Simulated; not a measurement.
**C3H5BS: a spread of methods and bases**

How do the results and run time of C3H5BS respond when the settings are drawn wide?

Computed with an electronic-structure code, Gaussian basis. Level: the settings change from run to run.

**1. The relaxed structure**

The geometry comes from an earlier relaxation with PBE0-D4 in a triple-zeta def2 set; it is a stationary point, not always the lowest conformer.

SMILES `BC1=C(C)S1`, 10 atoms, charge 0, spin multiplicity 1.

Atoms are counted from 1 here; the program's logs count them from 0.

Bond lengths: B1–C2 1.482 Å, B1–H6 1.198 Å, B1–H7 1.191 Å, C2–C3 1.306 Å, C2–S5 1.944 Å, C3–C4 1.463 Å, C3–S5 1.730 Å, C4–H8 1.093 Å, C4–H9 1.090 Å, C4–H10 1.093 Å. Angles: C2–B1–H6 116.1°, C2–B1–H7 122.6°, H6–B1–H7 121.3°, B1–C2–C3 156.7°, B1–C2–S5 142.7°, C3–C2–S5 60.6°, C2–C3–C4 146.0°, C2–C3–S5 78.3°, C4–C3–S5 135.8°, C3–C4–H8 109.2°, C3–C4–H9 111.3°, C3–C4–H10 109.2°, H8–C4–H9 110.0°, H8–C4–H10 107.1°, H9–C4–H10 109.9°, C2–S5–C3 41.1°.

**2. HSE06/def2-SVPD**

Set apart from the defaults: D3(BJ) with three-body dispersion, high accuracy.

File in.yaml:

```yaml
crystal:
  periodic: [false, false, false]
  atoms:
    - {symbol: B, position_ang: [-1.420223, 1.419861, -0.831647]}
    - {symbol: C, position_ang: [-0.279694, 0.477761, -0.740041]}
    - {symbol: C, position_ang: [0.534394, -0.367873, -0.167503]}
    - {symbol: C, position_ang: [0.882561, -1.067823, 1.069303]}
    - {symbol: S, position_ang: [1.157915, -0.316499, -1.780941]}
    - {symbol: H, position_ang: [-2.051061, 1.582790, 0.173636]}
    - {symbol: H, position_ang: [-1.703474, 1.987794, -1.839836]}
    - {symbol: H, position_ang: [1.911511, -0.822401, 1.344697]}
    - {symbol: H, position_ang: [0.206255, -0.798500, 1.880131]}
    - {symbol: H, position_ang: [0.844916, -2.146310, 0.895200]}
basis:
  gaussian: {orbitals: def2-SVPD}
hamiltonian: {xc: {name: HSE06}, dispersion: d3bjatm}
accuracy: high
output: {forces: true}
```

Launch:

```bash
> dft run in.yaml --threads 2 --pin off --events-out ev --progress --plain --max-ram 4352MiB
```

Standard output:

```text
Functional definition: HSE06
  name "HSE06"
  cite "Heyd, Scuseria & Ernzerhof, J. Chem. Phys. 118, 8207 (2003) doi:10.1063/1.1564060"
  cite "Krukau, Vydrov, Izmaylov & Scuseria, J. Chem. Phys. 125, 224106 (2006) doi:10.1063/1.2404663"
  cite "Heyd & Scuseria, J. Chem. Phys. 120, 7274 (2004) doi:10.1063/1.1668634"
  cite "Ernzerhof & Perdew, J. Chem. Phys. 109, 3313 (1998) doi:10.1063/1.476928"
  cite "Perdew, Burke & Ernzerhof, Phys. Rev. Lett. 77, 3865 (1996) doi:10.1103/PhysRevLett.77.3865"
  parent pbe
  parameter a = 0.25
  parameter omega = 0.11/bohr
  # The whole range is PBE's own exchange, as in plane waves. The composition of these papers is wPBEh.
  exchange = pbe_x - a*pbe_x_sr(omega) + a*exact_x_sr(omega)
  correlation = pbe_c
2949 factors; integrals over basis functions are off by at most 4.0e-9 eV
172 factors; integrals over basis functions are off by at most 9.6e-10 eV
mean field evaluation 1: about -14676.5643 eV, gradient 5.9e1 eV
mean field evaluation 2: about -14654.2255 eV, gradient 1.0e2 eV
mean field evaluation 4: about -14685.8144 eV, gradient 1.6e1 eV
mean field evaluation 8: about -14686.7032 eV, gradient 9.0e-1 eV
mean field evaluation 16: about -14686.7055 eV, gradient 2.0e-4 eV
mean field -14686.70548274 eV, -539.7264714840 hartree, gradient 6.8e-8 eV, S^2 0.000000; 0 other end points of the search recorded, 0 dependent functions left out
the calculation of the forces begins
reference -14686.70548774 eV, -539.7264716678 hartree; 22, 22 occupied and 125, 125 virtual orbitals, 2949 factors
Total energy: -14686.85586989 eV, -539.7319981099 hartree
Atom 0 at    -1.420223     1.419861    -0.831647 Å, force    -0.011657     0.012615    -0.011657 eV/Å
Atom 1 at    -0.279694     0.477761    -0.740041 Å, force    -0.238163     0.226590    -0.105399 eV/Å
Atom 2 at     0.534394    -0.367873    -0.167503 Å, force     0.200913    -0.284223     0.368648 eV/Å
Atom 3 at     0.882561    -1.067823     1.069303 Å, force    -0.042272     0.071367    -0.108297 eV/Å
Atom 4 at     1.157915    -0.316499    -1.780941 Å, force     0.219464    -0.060248    -0.341940 eV/Å
Atom 5 at    -2.051061     1.582790     0.173636 Å, force    -0.138856     0.043205     0.198740 eV/Å
Atom 6 at    -1.703474     1.987794    -1.839836 Å, force    -0.068270     0.126852    -0.210995 eV/Å
Atom 7 at     1.911511    -0.822401     1.344697 Å, force     0.229361     0.042504     0.066684 eV/Å
Atom 8 at     0.206255    -0.798500     1.880131 Å, force    -0.152019     0.062853     0.173730 eV/Å
Atom 9 at     0.844916    -2.146310     0.895200 Å, force     0.001498    -0.241516    -0.029515 eV/Å
Dipole moment:     0.156611    -0.304427     0.525669 e Å
```

It took 16 s on 2 threads of Arm Neoverse V1, shared host; peak memory 0.71 GiB.

Largest force 0.507 eV/Å, dipole 3.01 D.

**3. wB97X/def2-mTZVPP**

This run has coordinates scaled by 1.05, high accuracy.

File in.yaml:

```yaml
crystal:
  periodic: [false, false, false]
  atoms:
    - {symbol: B, position_ang: [-1.491234, 1.490854, -0.873229]}
    - {symbol: C, position_ang: [-0.293679, 0.501649, -0.777043]}
    - {symbol: C, position_ang: [0.561114, -0.386266, -0.175878]}
    - {symbol: C, position_ang: [0.926689, -1.121214, 1.122768]}
    - {symbol: S, position_ang: [1.215811, -0.332324, -1.869988]}
    - {symbol: H, position_ang: [-2.153614, 1.661930, 0.182318]}
    - {symbol: H, position_ang: [-1.788648, 2.087184, -1.931828]}
    - {symbol: H, position_ang: [2.007086, -0.863521, 1.411931]}
    - {symbol: H, position_ang: [0.216568, -0.838425, 1.974138]}
    - {symbol: H, position_ang: [0.887162, -2.253626, 0.939961]}
basis:
  gaussian: {orbitals: def2-mTZVPP}
hamiltonian: {xc: {name: wB97X}}
accuracy: high
output: {forces: true}
```

Same command.

Standard output:

```text
Functional definition: wB97X
  name "wB97X"
  cite "Chai & Head-Gordon, J. Chem. Phys. 128, 084106 (2008) doi:10.1063/1.2834918"
  cite "Becke, J. Chem. Phys. 107, 8554 (1997) doi:10.1063/1.475007"
  parameter omega = 0.3/bohr
  parameter cx = 0.157706
  parameter cx1 = 0.726479
  parameter cx2 = 1.04760
  parameter cx3 = -5.70635
  parameter cx4 = 13.2794
  parameter css1 = -4.33879
  parameter css2 = 18.2308
  parameter css3 = -31.7430
  parameter css4 = 17.2901
  parameter cos1 = 2.37031
  parameter cos2 = -11.3995
  parameter cos3 = 6.58405
  parameter cos4 = -3.78132
  # The coefficients of nought are those of the uniform gas.
  exchange = spin_sum(e_x_unif_sr(omega)*poly(b97_u_x, 1 - cx, cx1, cx2, cx3, cx4)) + cx*exact_x_sr(omega)
      + exact_x_lr(omega)
  correlation = spin_sum(e_c_pw_same_spin*poly(b97_u_same, 1, css1, css2, css3, css4))
      + integral(e_c_pw_opposite_spin*poly(b97_u_opposite, 1, cos1, cos2, cos3, cos4))
2763 factors; integrals over basis functions are off by at most 1.4e-8 eV
467 factors; integrals over basis functions are off by at most 2.4e-9 eV
mean field evaluation 1: about -14698.9175 eV, gradient 2.8e1 eV
mean field evaluation 2: about -14699.5779 eV, gradient 2.4e1 eV
mean field evaluation 4: about -14700.9705 eV, gradient 1.8e0 eV
mean field evaluation 8: about -14701.1390 eV, gradient 3.4e-1 eV
mean field evaluation 16: about -14701.1401 eV, gradient 1.1e-3 eV
mean field -14701.14014224 eV, -540.2569354366 hartree, gradient 7.3e-8 eV, S^2 0.000000; 0 other end points of the search recorded, 0 dependent functions left out
the calculation of the forces begins
reference -14701.14013855 eV, -540.2569353009 hartree; 22, 22 occupied and 106, 106 virtual orbitals, 2763 factors
Total energy: -14701.14013855 eV, -540.2569353009 hartree
Atom 0 at    -1.491234     1.490854    -0.873229 Å, force     0.294198    -0.266083     0.088402 eV/Å
Atom 1 at    -0.293679     0.501649    -0.777043 Å, force     1.987278    -2.018974     1.263416 eV/Å
Atom 2 at     0.561114    -0.386266    -0.175878 Å, force    -1.745711     1.872485    -1.397049 eV/Å
Atom 3 at     0.926689    -1.121214     1.122768 Å, force     0.138002    -0.076494    -0.106299 eV/Å
Atom 4 at     1.215811    -0.332324    -1.869988 Å, force    -1.188593     0.366541     1.709037 eV/Å
Atom 5 at    -2.153614     1.661930     0.182318 Å, force     0.714352    -0.198243    -1.098210 eV/Å
Atom 6 at    -1.788648     2.087184    -1.931828 Å, force     0.374287    -0.671942     1.102608 eV/Å
Atom 7 at     2.007086    -0.863521     1.411931 Å, force    -1.571860    -0.299390    -0.469460 eV/Å
Atom 8 at     0.216568    -0.838425     1.974138 Å, force     0.993814    -0.363411    -1.287130 eV/Å
Atom 9 at     0.887162    -2.253626     0.939961 Å, force     0.004232     1.655512     0.194685 eV/Å
Dipole moment:     0.019866    -0.214027     0.580909 e Å
```

Run time: 29 s. Hardware: 2 threads of Arm Neoverse V1, shared host; peak memory 0.83 GiB.

Largest force 3.102 eV/Å, dipole 2.98 D.

**4. HSE06/cc-pVTZ**

This run has coordinates scaled by 0.92, a point charge of 1.00 e beside it, high accuracy.

File in.yaml:

```yaml
crystal:
  periodic: [false, false, false]
  atoms:
    - {symbol: B, position_ang: [-1.306605, 1.306272, -0.765115]}
    - {symbol: C, position_ang: [-0.257319, 0.439541, -0.680838]}
    - {symbol: C, position_ang: [0.491642, -0.338443, -0.154103]}
    - {symbol: C, position_ang: [0.811956, -0.982397, 0.983759]}
    - {symbol: S, position_ang: [1.065282, -0.291179, -1.638466]}
    - {symbol: H, position_ang: [-1.886976, 1.456167, 0.159745]}
    - {symbol: H, position_ang: [-1.567196, 1.828771, -1.692649]}
    - {symbol: H, position_ang: [1.758590, -0.756609, 1.237121]}
    - {symbol: H, position_ang: [0.189754, -0.734620, 1.729721]}
    - {symbol: H, position_ang: [0.777323, -1.974606, 0.823584]}
basis:
  gaussian: {orbitals: cc-pVTZ, point_charges: [{charge: 1.00, position_ang: [6.627, 0.685, 0.142]}]}
hamiltonian: {xc: {name: HSE06}}
accuracy: high
output: {forces: true}
```

The command is unchanged.

Standard output:

```text
Functional definition: HSE06
  name "HSE06"
  cite "Heyd, Scuseria & Ernzerhof, J. Chem. Phys. 118, 8207 (2003) doi:10.1063/1.1564060"
  cite "Krukau, Vydrov, Izmaylov & Scuseria, J. Chem. Phys. 125, 224106 (2006) doi:10.1063/1.2404663"
  cite "Heyd & Scuseria, J. Chem. Phys. 120, 7274 (2004) doi:10.1063/1.1668634"
  cite "Ernzerhof & Perdew, J. Chem. Phys. 109, 3313 (1998) doi:10.1063/1.476928"
  cite "Perdew, Burke & Ernzerhof, Phys. Rev. Lett. 77, 3865 (1996) doi:10.1103/PhysRevLett.77.3865"
  parent pbe
  parameter a = 0.25
  parameter omega = 0.11/bohr
  # The whole range is PBE's own exchange, as in plane waves. The composition of these papers is wPBEh.
  exchange = pbe_x - a*pbe_x_sr(omega) + a*exact_x_sr(omega)
  correlation = pbe_c
3894 factors; integrals over basis functions are off by at most 3.9e-9 eV
112 factors; integrals over basis functions are off by at most 1.6e-9 eV
mean field evaluation 1: about -14670.0019 eV, gradient 9.2e1 eV
mean field evaluation 2: about -14603.3227 eV, gradient 1.8e2 eV
mean field evaluation 4: about -14690.3189 eV, gradient 2.4e1 eV
mean field evaluation 8: about -14692.1165 eV, gradient 1.6e0 eV
mean field evaluation 16: about -14692.1227 eV, gradient 3.8e-4 eV
mean field -14692.12273402 eV, -539.9255517968 hartree, gradient 4.2e-8 eV, S^2 0.000000; 0 other end points of the search recorded, 0 dependent functions left out
the calculation of the forces begins
reference -14692.12273789 eV, -539.9255519390 hartree; 22, 22 occupied and 202, 202 virtual orbitals, 3894 factors
Total energy: -14692.12273789 eV, -539.9255519390 hartree
Atom 0 at    -1.306605     1.306272    -0.765115 Å, force    -1.949592     1.588400    -0.211036 eV/Å
Atom 1 at    -0.257319     0.439541    -0.680838 Å, force    -3.239445     3.534636    -2.596285 eV/Å
Atom 2 at     0.491642    -0.338443    -0.154103 Å, force     2.617443    -3.463881     3.924412 eV/Å
Atom 3 at     0.811956    -0.982397     0.983759 Å, force     0.045310    -0.538034     1.417823 eV/Å
Atom 4 at     1.065282    -0.291179    -1.638466 Å, force     3.665545    -0.813434    -6.017798 eV/Å
Atom 5 at    -1.886976     1.456167     0.159745 Å, force    -1.567746     0.451628     2.339708 eV/Å
Atom 6 at    -1.567196     1.828771    -1.692649 Å, force    -0.774524     1.463414    -2.405005 eV/Å
Atom 7 at     1.758590    -0.756609     1.237121 Å, force     3.560533     0.718267     1.073854 eV/Å
Atom 8 at     0.189754    -0.734620     1.729721 Å, force    -2.278880     0.816948     2.975116 eV/Å
Atom 9 at     0.777323    -1.974606     0.823584 Å, force    -0.069108    -3.772046    -0.460816 eV/Å
Dipole moment:     0.024006    -0.315641     0.488032 e Å
```

Wall time 35 s (2 threads of Arm Neoverse V1, shared host); peak memory 1.5 GiB.

Largest force 7.093 eV/Å, dipole 2.79 D.

**5. revPBE/def2-SVPD**

Options: D3(BJ) dispersion, high accuracy.

File in.yaml:

```yaml
crystal:
  periodic: [false, false, false]
  atoms:
    - {symbol: B, position_ang: [-1.420223, 1.419861, -0.831647]}
    - {symbol: C, position_ang: [-0.279694, 0.477761, -0.740041]}
    - {symbol: C, position_ang: [0.534394, -0.367873, -0.167503]}
    - {symbol: C, position_ang: [0.882561, -1.067823, 1.069303]}
    - {symbol: S, position_ang: [1.157915, -0.316499, -1.780941]}
    - {symbol: H, position_ang: [-2.051061, 1.582790, 0.173636]}
    - {symbol: H, position_ang: [-1.703474, 1.987794, -1.839836]}
    - {symbol: H, position_ang: [1.911511, -0.822401, 1.344697]}
    - {symbol: H, position_ang: [0.206255, -0.798500, 1.880131]}
    - {symbol: H, position_ang: [0.844916, -2.146310, 0.895200]}
basis:
  gaussian: {orbitals: def2-SVPD}
hamiltonian: {xc: {name: revPBE}, dispersion: d3bj}
accuracy: high
output: {forces: true}
```

The command is unchanged.

Standard output:

```text
Functional definition: revPBE
  name "revPBE"
  cite "Zhang & Yang, Phys. Rev. Lett. 80, 890 (1998) doi:10.1103/PhysRevLett.80.890"
  cite "Perdew, Burke & Ernzerhof, Phys. Rev. Lett. 77, 3865 (1996) doi:10.1103/PhysRevLett.77.3865"
  parameter kappa = 1.245
  parameter beta = 0.06672455060314922
  exchange = pbe_x(kappa = kappa, mu = beta*pi^2/3)
  correlation = pbe_c(beta = beta)
2949 factors; integrals over basis functions are off by at most 4.0e-9 eV
mean field evaluation 1: about -14674.5037 eV, gradient 7.9e1 eV
mean field evaluation 2: about -14529.3324 eV, gradient 2.1e2 eV
mean field evaluation 4: about -14686.5580 eV, gradient 4.6e1 eV
mean field evaluation 8: about -14693.0139 eV, gradient 3.6e-1 eV
mean field evaluation 16: about -14693.0110 eV, gradient 5.9e-5 eV
mean field -14693.01099497 eV, -539.9581947847 hartree, gradient 3.8e-8 eV, S^2 0.000000; 0 other end points of the search recorded, 0 dependent functions left out
the calculation of the forces begins
reference -14693.01100116 eV, -539.9581950119 hartree; 22, 22 occupied and 125, 125 virtual orbitals, 2949 factors
Total energy: -14693.55633743 eV, -539.9782357502 hartree
Atom 0 at    -1.420223     1.419861    -0.831647 Å, force    -0.001168     0.017865    -0.051540 eV/Å
Atom 1 at    -0.279694     0.477761    -0.740041 Å, force    -1.018664     0.899115    -0.248456 eV/Å
Atom 2 at     0.534394    -0.367873    -0.167503 Å, force     0.616440    -0.718948     0.670336 eV/Å
Atom 3 at     0.882561    -1.067823     1.069303 Å, force    -0.027952     0.030608    -0.021598 eV/Å
Atom 4 at     1.157915    -0.316499    -1.780941 Å, force     0.629406    -0.231601    -0.800494 eV/Å
Atom 5 at    -2.051061     1.582790     0.173636 Å, force    -0.235827     0.064132     0.365284 eV/Å
Atom 6 at    -1.703474     1.987794    -1.839836 Å, force    -0.122290     0.222894    -0.367057 eV/Å
Atom 7 at     1.911511    -0.822401     1.344697 Å, force     0.474652     0.087628     0.141944 eV/Å
Atom 8 at     0.206255    -0.798500     1.880131 Å, force    -0.316290     0.128790     0.369032 eV/Å
Atom 9 at     0.844916    -2.146310     0.895200 Å, force     0.001692    -0.500483    -0.057452 eV/Å
Dipole moment:     0.208042    -0.338200     0.504216 e Å
```

Wall time 12 s (2 threads of Arm Neoverse V1, shared host); peak memory 0.55 GiB.

Largest force 1.381 eV/Å, dipole 3.08 D.

**6. BHLYP/cc-pVTZ-DK**

This run has atoms shaken by 0.08 Å, D4 dispersion, relativity set to none, high accuracy.

File in.yaml:

```yaml
crystal:
  periodic: [false, false, false]
  atoms:
    - {symbol: B, position_ang: [-1.340451, 1.308225, -0.898670]}
    - {symbol: C, position_ang: [-0.283030, 0.428676, -0.777127]}
    - {symbol: C, position_ang: [0.366548, -0.522053, -0.141521]}
    - {symbol: C, position_ang: [0.824555, -0.946845, 1.129309]}
    - {symbol: S, position_ang: [1.001683, -0.240255, -1.745337]}
    - {symbol: H, position_ang: [-1.903080, 1.553564, 0.148640]}
    - {symbol: H, position_ang: [-1.604664, 2.024910, -1.808779]}
    - {symbol: H, position_ang: [1.910095, -0.846859, 1.244798]}
    - {symbol: H, position_ang: [0.146494, -0.787270, 2.027000]}
    - {symbol: H, position_ang: [0.800124, -2.066130, 0.946235]}
basis:
  gaussian: {orbitals: cc-pVTZ-DK}
hamiltonian: {xc: {name: BHLYP}, dispersion: d4, pseudopotentials: {relativity: none}}
accuracy: high
```

The command is unchanged.

Standard output:

```text
Functional definition: BHLYP
  name "BHLYP"
  cite "Becke, J. Chem. Phys. 98, 1372 (1993) doi:10.1063/1.464304"
  cite "Becke, Phys. Rev. A 38, 3098 (1988) doi:10.1103/PhysRevA.38.3098"
  cite "Lee, Yang & Parr, Phys. Rev. B 37, 785 (1988) doi:10.1103/PhysRevB.37.785"
  parameter a = 0.5
  exchange = (1 - a)*b88_x + a*exact_x
  correlation = lyp_c
3952 factors; integrals over basis functions are off by at most 4.1e-9 eV
mean field evaluation 1: about -14683.9147 eV, gradient 5.4e1 eV
mean field evaluation 2: about -14679.0775 eV, gradient 6.8e1 eV
mean field evaluation 4: about -14691.8934 eV, gradient 6.3e0 eV
mean field evaluation 8: about -14692.1769 eV, gradient 9.9e-1 eV
mean field evaluation 16: about -14692.1823 eV, gradient 1.0e-3 eV
mean field -14692.18233156 eV, -539.9277419658 hartree, gradient 1.4e-8 eV, S^2 0.000000; 0 other end points of the search recorded, 0 dependent functions left out
reference -14692.18236126 eV, -539.9277430575 hartree; 22, 22 occupied and 202, 202 virtual orbitals, 3952 factors
WARN: the results are in doubt because the basis set is contracted for relativity, which is off
Total energy: -14692.45404201 eV, -539.9377271407 hartree
In doubt: the basis set is contracted for relativity, which is off
```

Run time: 27 s. Hardware: 2 threads of Arm Neoverse V1, shared host; peak memory 1.4 GiB.

**7. B97/STO-3G**

Options: atoms shaken by 0.03 Å, relativity set to scalar, the search for lower states set to off.

File in.yaml:

```yaml
crystal:
  periodic: [false, false, false]
  atoms:
    - {symbol: B, position_ang: [-1.405366, 1.390232, -0.820266]}
    - {symbol: C, position_ang: [-0.253738, 0.512139, -0.758582]}
    - {symbol: C, position_ang: [0.497197, -0.354350, -0.105473]}
    - {symbol: C, position_ang: [0.893066, -1.054460, 0.985217]}
    - {symbol: S, position_ang: [1.195084, -0.352365, -1.793279]}
    - {symbol: H, position_ang: [-2.104427, 1.600649, 0.160575]}
    - {symbol: H, position_ang: [-1.696190, 2.009128, -1.809088]}
    - {symbol: H, position_ang: [1.932873, -0.838602, 1.301316]}
    - {symbol: H, position_ang: [0.256044, -0.757320, 1.866015]}
    - {symbol: H, position_ang: [0.875308, -2.163146, 0.934455]}
basis:
  gaussian: {orbitals: STO-3G}
hamiltonian: {xc: {name: B97}, pseudopotentials: {relativity: scalar}}
scf: {lower_state_search: off}
output: {forces: true}
```

The command is unchanged.

Standard output:

```text
Functional definition: B97
  name "B97"
  cite "Becke, J. Chem. Phys. 107, 8554 (1997) doi:10.1063/1.475007"
  parameter cx = 0.1943
  parameter cx0 = 0.8094
  parameter cx1 = 0.5073
  parameter cx2 = 0.7481
  parameter css0 = 0.1737
  parameter css1 = 2.3487
  parameter css2 = -2.4868
  parameter cos0 = 0.9454
  parameter cos1 = 0.7471
  parameter cos2 = -4.5961
  exchange = spin_sum(e_x_unif_s*poly(b97_u_x, cx0, cx1, cx2)) + cx*exact_x
  correlation = spin_sum(e_c_pw_same_spin*poly(b97_u_same, css0, css1, css2))
      + integral(e_c_pw_opposite_spin*poly(b97_u_opposite, cos0, cos1, cos2))
these checks for a lower state are left out or cut short: stability, starts, cluster_reference, orbital_swaps, neighbouring_geometries, increment
442 factors; integrals over basis functions are off by at most 7.9e-5 eV
mean field evaluation 1: about -14554.5217 eV, gradient 1.8e1 eV
mean field evaluation 2: about -14550.9773 eV, gradient 3.9e1 eV
mean field evaluation 4: about -14555.6933 eV, gradient 3.4e0 eV
mean field evaluation 8: about -14555.6564 eV, gradient 3.5e-2 eV
mean field -14555.65644585 eV, -534.9105082067 hartree, gradient 8.6e-6 eV, S^2 0.000000; 0 other end points of the search recorded, 0 dependent functions left out
the calculation of the forces begins
reference -14555.65646110 eV, -534.9105087672 hartree; 22, 22 occupied and 12, 12 virtual orbitals, 442 factors
Total energy: -14555.65646110 eV, -534.9105087672 hartree
Relativity: scalar
Atom 0 at    -1.405366     1.390232    -0.820266 Å, force    -1.998716     1.982733     0.040289 eV/Å
Atom 1 at    -0.253738     0.512139    -0.758582 Å, force     0.344003    -0.292718    -0.547291 eV/Å
Atom 2 at     0.497197    -0.354350    -0.105473 Å, force     0.355873     1.863963    -7.277205 eV/Å
Atom 3 at     0.893066    -1.054460     0.985217 Å, force     1.187093    -3.061166     7.888905 eV/Å
Atom 4 at     1.195084    -0.352365    -1.793279 Å, force    -1.206053     0.596718     1.343095 eV/Å
Atom 5 at    -2.104427     1.600649     0.160575 Å, force     0.880405    -0.461095    -0.905561 eV/Å
Atom 6 at    -1.696190     2.009128    -1.809088 Å, force     0.239245    -0.569996     0.579746 eV/Å
Atom 7 at     1.932873    -0.838602     1.301316 Å, force     0.114686     0.261364    -0.256603 eV/Å
Atom 8 at     0.256044    -0.757320     1.866015 Å, force     0.414453    -0.458846    -0.342125 eV/Å
Atom 9 at     0.875308    -2.163146     0.934455 Å, force    -0.330987     0.139044    -0.523249 eV/Å
Dipole moment:     0.384356    -0.427220     0.330762 e Å
Checks for a lower state left out: stability, starts, cluster_reference, orbital_swaps, neighbouring_geometries, increment
```

Wall time 1.6 s (2 threads of Arm Neoverse V1, shared host).

Largest force 8.545 eV/Å, dipole 3.18 D.

(Continued in part 2 of 2.)
